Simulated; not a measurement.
**k/tetragonal_perovskite: the cell at several levels of theory**

How does the equilibrium cell of k/tetragonal_perovskite (tetragonal perovskite B host) depend on the functional? It is relaxed with PBE, r2SCAN and PBEsol. This is a trial cell built on a prototype, not taken from a measured structure, and it needn't be the compound's ground state.

Program: an electronic-structure code. PAW datasets, plane waves, zero pressure. Spin-unpolarised throughout. Whether this structure exists isn't addressed.

**1. The structure to begin with**

It is tetragonal, P4mm (No. 99); conventional cell a = 3.990 Å, c = 4.103 Å, 13.07 Å³ an atom. Near Ba stand 12 O at 2.81–2.92 Å; near Ti stand 5 O at 1.84–2.00 Å; near O stand 2 Ti at 2.00 Å and 4 Ba at 2.81–2.92 Å; near O stand 1 Ti at 1.84 Å.

Coordinates:

```cif
data_structure
_symmetry_space_group_name_H-M 'P 1'
_symmetry_Int_Tables_number 1
_cell_length_a 3.9904
_cell_length_b 3.9904
_cell_length_c 4.1027
_cell_angle_alpha 90.000
_cell_angle_beta 90.000
_cell_angle_gamma 90.000
_cell_volume 65.33
loop_
_atom_site_label
_atom_site_type_symbol
_atom_site_fract_x
_atom_site_fract_y
_atom_site_fract_z
_atom_site_occupancy
Ba1 Ba 0.50000 0.50000 0.58254 1
Ti1 Ti 0.00000 0.00000 0.10004 1
O1 O 0.00000 0.50000 0.06422 1
O2 O 0.50000 0.00000 0.06422 1
O3 O 0.00000 0.00000 0.54897 1
```

**2. Relaxation with PBE**

input.yaml reads:

```yaml
crystal:
  lattice:
    - [3.99037921, 0.0, 0.0]
    - [0.0, 3.99037921, 0.0]
    - [0.0, 0.0, 4.10265539]
  atoms:
    - { symbol: Ba, position: [0.5, 0.5, 0.58254146] }
    - { symbol: Ti, position: [0.0, 0.0, 0.1000427] }
    - { symbol: O, position: [0.0, 0.5, 0.06422054] }
    - { symbol: O, position: [0.5, 0.0, 0.06422054] }
    - { symbol: O, position: [0.0, 0.0, 0.54897175] }
kpoints:
  mp_grid: { grid: [6, 6, 6] }
hamiltonian:
  xc: pbe
scf:
  occupations: { method: fermi_dirac, width: 0.02 }
relax:
  f_tol: 0.005
  cell: {}
```

Launch:

```
$ dft run input.yaml --threads 2 --pin off --max-ram 20275MiB --backend cpu --events-out ev --progress --plain --runs-dir out
```

After this run come: r2SCAN: cell and atoms; Relaxation with PBEsol.

What does the calculation give? Wanted: for each run, a; c; volume; space group; SCF geometries.

**Answer**, as computed:

```
 level  a (Å)  c (Å)  volume (Å³/atom)  space group  SCF geometries
   PBE  3.985  4.200            13.344         P4mm              12
r2SCAN  3.972  4.113            12.978         P4mm              10
PBEsol  3.955  4.045            12.656         P4mm              14
```

The first relaxation changed the volume by +2.1 % from the start. PBEsol gives the smallest cell and PBE the largest; they differ by 5.4 % in volume, a mean of 1.8 % in length. A measured a is 3.9905 Å (300 K; “X-ray diffractometry for the structure determination of a submicrometre single powder grain”, 2009, pmc:2678016); the misses are PBE -0.1 %, r2SCAN -0.5 %, PBEsol -0.9 %. The calculation is for a static lattice, without the thermal expansion and zero-point motion that a measured cell holds.

**Sources of the measured values.**

From “X-ray diffractometry for the structure determination of a submicrometre single powder grain”, 2009, pmc:2678016, for a bulk crystal of BaTiO3 at 300 K: lattice constant a 3.9905 ± 0.0013 Å.

Wall times with 5 atoms in the input: PBE relaxation, 25 s; PBEsol relaxation, 34 s; r2SCAN relaxation, 51 s. They ran on 2 threads of AMD EPYC 7R13 (Zen 3). Each time covers all that its run computed. The machines were shared, so the times are rough. The program was a development build.
